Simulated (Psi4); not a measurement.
# CAM-B3LYP/cc-pVTZ run of AsH3 (arsine)

Aim: the vertical ionisation energy of AsH3 (arsine) at CAM-B3LYP/cc-pVTZ, from 2 runs. 

Program for the calculation: Psi4 1.11.

2 further runs of the same task are left out: 2 set aside as unsound or not needed. Runs told in other sessions of the task aren't counted.

**What was measured.**

NIST CCCBDB quotes, for the gas: dipole moment 0.2 D.

The runs below are set against these values where they give the same quantity.

### 1 The molecule

The species is AsH3 (4 atoms), meant as a singlet with charge 0. As SMILES, `[AsH3]`. The shape is that of a PBE0-D4/def2-TZVP optimisation.

Bond lengths: As1–H2 1.522 Å, As1–H3 1.522 Å, As1–H4 1.522 Å. Angles: H2–As1–H3 92.0°, H2–As1–H4 92.0°, H3–As1–H4 92.0°.

### 2 Energy and forces at CAM-B3LYP/cc-pVTZ

Contents of run.py:

```python
import psi4

psi4.set_memory('1600 MB')
psi4.set_num_threads(1)
psi4.set_output_file('run.log', False)

molecule = psi4.geometry("""
0 1
As    -0.215800     0.487600    -0.346000
H      0.349900     0.630300     1.059400
H     -1.068000    -0.705500     0.061100
H      0.933900    -0.412500    -0.774500
symmetry c1
""")

psi4.set_options({
    'basis': 'cc-pVTZ',
    'puream': True,
    'e_convergence': 1e-09,
    'd_convergence': 1e-08,
    'scf_type': 'pk',
    'dft_radial_points': 99,
    'dft_spherical_points': 590,
})

E, wfn = psi4.gradient("CAM-B3LYP", return_wfn=True)
psi4.oeprop(wfn, "WIBERG_LOWDIN_INDICES", "DIPOLE", "MAYER_INDICES")
print('gradient / Eh bohr^-1')
print(E.np.round(6))
print(f'energy = {wfn.energy():.10f} Eh')
```

Started as:

```sh
$ python run.py
```

run.log:

```text
[...]
  Running in c1 symmetry.
[...]
  Nuclear repulsion =   35.153177936618192
[...]
  Multiplicity = 1
[...]
  Nalpha       = 18
  Nbeta        = 18
[...]
    Number of basis functions: 85
[...]
   @RKS iter   1: -2236.79238060133457   -2.17071e+00   2.41024e-02 ADIIS/DIIS
[...]
   @RKS iter   9: -2237.82440959825090   -3.41061e-11   8.70286e-09 DIIS
[...]
    Orbital Energies [Eh]
    ---------------------
    Doubly Occupied:
       1A   -425.927388     2A    -53.905784     3A    -48.194948
       4A    -48.194948     5A    -48.193561     6A     -7.064902
       7A     -5.124047     8A     -5.124046     9A     -5.119174
      10A     -1.715767    11A     -1.715767    12A     -1.711981
      13A     -1.711981    14A     -1.709679    15A     -0.718172
      16A     -0.428780    17A     -0.428777    18A     -0.336593
[...]
  @RKS Final Energy: -2237.82440959825090
   => Energetics <=
    Nuclear Repulsion Energy =             35.1531779366181922
    One-Electron Energy =               -3186.0107563131105053
    Two-Electron Energy =                 978.6954266827605124
    DFT Exchange-Correlation Energy =     -65.6622579045194783
    Empirical Dispersion Energy =           0.0000000000000000
    VV10 Nonlocal Energy =                  0.0000000000000000
    Total Energy =                      -2237.8244095982508952
[...]
  -Total Gradient:
     Atom            X                  Y                   Z
    ------   -----------------  -----------------  -----------------
       1       -0.001598149789     0.003587594137    -0.002543818413
       2        0.000803684133    -0.000412095969     0.001784385963
       3       -0.000595609014    -0.001727428931     0.000794857891
       4        0.001390125859    -0.001448155593    -0.000035358886
[...]
 Multipole Moments:
 ------------------------------------------------------------------------------------
     Multipole            Electronic (a.u.)      Nuclear  (a.u.)        Total (a.u.)
 ------------------------------------------------------------------------------------
 L = 1.  Multiply by 2.5417464519 to convert [e a0] to [Debye]
 Dipole X            :         -0.8280231            0.8719188            0.0438957
 Dipole Y            :          1.8709696           -1.9702011           -0.0992314
 Dipole Z            :         -1.3275700            1.3979791            0.0704092
 Magnitude           :                                                    0.1293490
[...]
```

Standard output:

```text
gradient / Eh bohr^-1
[[-1.598e-03  3.588e-03 -2.544e-03]
 [ 8.040e-04 -4.120e-04  1.784e-03]
 [-5.960e-04 -1.727e-03  7.950e-04]
 [ 1.390e-03 -1.448e-03 -3.500e-05]]
energy = -2237.8244095983 Eh
```

Run time: 2.2 min. Hardware: 1 thread of Intel Xeon Platinum 8259CL at 2.50GHz (Skylake/Cascade Lake), shared host; peak memory 1.7 GiB.

### 3 The doublet cation: the energy at UCAM-B3LYP/cc-pVTZ

Contents of calc.in:

```
memory 1.6 GB

molecule {
  1 2
  As    -0.215800     0.487600    -0.346000
  H      0.349900     0.630300     1.059400
  H     -1.068000    -0.705500     0.061100
  H      0.933900    -0.412500    -0.774500
  symmetry c1
}

set {
  basis cc-pVTZ
  reference uks
  puream true
  e_convergence 1e-09
  d_convergence 1e-08
  scf_type pk
  dft_radial_points 99
  dft_spherical_points 590
  maxiter 100
}

result, w = energy("cam-b3lyp", return_wfn=True)
oeprop(w, "LOWDIN_CHARGES", "QUADRUPOLE", "MAYER_INDICES")
```

Started as:

```sh
$ psi4 calc.in calc.out -n 1
```

calc.out:

```text
[...]
  Running in c1 symmetry.
[...]
  Nuclear repulsion =   35.153177936618192
[...]
  Multiplicity = 2
[...]
  Nalpha       = 18
  Nbeta        = 17
[...]
    Number of basis functions: 85
[...]
   @UKS iter   1: -2236.66681944552010   -2.04515e+00   2.22604e-02 ADIIS/DIIS
[...]
   @UKS iter  11: -2237.43813682551809   -1.00044e-11   2.54571e-09 DIIS
[...]
   @S^2 Observed:                7.519498685E-01
[...]
    Orbital Energies [Eh]
    ---------------------
    Alpha Occupied:
       1A   -426.264787     2A    -54.240934     3A    -48.531857
       4A    -48.529211     5A    -48.529211     6A     -7.400844
       7A     -5.463070     8A     -5.456072     9A     -5.456072
      10A     -2.051360    11A     -2.050942    12A     -2.050942
      13A     -2.044925    14A     -2.044924    15A     -1.028504
      16A     -0.715498    17A     -0.715493    18A     -0.671124
    Alpha Virtual:
      19A     -0.205464    20A     -0.205460    21A     -0.156241
      22A     -0.001020    23A     -0.000921    24A     -0.000920
      25A      0.021051    26A      0.025819    27A      0.025819
[...]
  @UKS Final Energy: -2237.43813682551809
   => Energetics <=
    Nuclear Repulsion Energy =             35.1531779366181922
    One-Electron Energy =               -3174.2846907802868373
    Two-Electron Energy =                 967.1813934434305793
    DFT Exchange-Correlation Energy =     -65.4880174252798639
    Empirical Dispersion Energy =           0.0000000000000000
    VV10 Nonlocal Energy =                  0.0000000000000000
    Total Energy =                      -2237.4381368255176312
  UHF NO Occupations:
  HONO-2 :   16  A 1.9998410
  HONO-1 :   17  A 1.9993745
[...]
 Multipole Moments:
 ------------------------------------------------------------------------------------
     Multipole            Electronic (a.u.)      Nuclear  (a.u.)        Total (a.u.)
 ------------------------------------------------------------------------------------
 L = 1.  Multiply by 2.5417464519 to convert [e a0] to [Debye]
 Dipole X            :         -0.7859722            0.8719188            0.0859466
 Dipole Y            :          1.7760038           -1.9702011           -0.1941973
 Dipole Z            :         -1.2601928            1.3979791            0.1377864
 Magnitude           :                                                    0.2531491
 L = 2.  Multiply by 1.3450342976 to convert [e a0^2] to [Debye ang]
 Quadrupole XX       :        -19.6044476            8.4037419          -11.2007058
 Quadrupole XY       :         -0.5037385            0.3429881           -0.1607504
[...]
```

Wall time 49 s (1 thread of Intel Xeon Platinum 8259CL at 2.50GHz (Skylake/Cascade Lake), shared host); peak memory 1.7 GiB.

### 4 What came out

At CAM-B3LYP/cc-pVTZ:

| quantity | value |
| --- | --- |
| singlet AsH3: total energy | -2237.82441 Eh |
| singlet AsH3: dipole moment | 0.33 D |
| singlet AsH3: HOMO energy | -9.16 eV |
| singlet AsH3: LUMO energy | 1.57 eV |
| singlet AsH3: HOMO–LUMO gap | 10.73 eV |
| singlet AsH3: largest force on an atom | 0.241 eV/Å |
| doublet cation: total energy | -2237.43814 Eh |
| doublet cation: HOMO energy (highest over α and β) | -18.26 eV |
| doublet cation: LUMO energy (lowest over α and β) | -11.91 eV |
| doublet cation: ⟨S²⟩ | 0.752 |
| vertical ionisation energy (to the doublet cation) | 10.511 eV |

The vertical ionisation energy comes to 10.51 eV (242 kcal/mol). −ε(HOMO) before ionisation, 9.16 eV, is 1.35 eV below this ionisation energy. At CAM-B3LYP/cc-pVTZ: Experiment gives 0.20 D for the dipole moment (NIST CCCBDB), so the computed value is 0.13 D (64 %) too high.
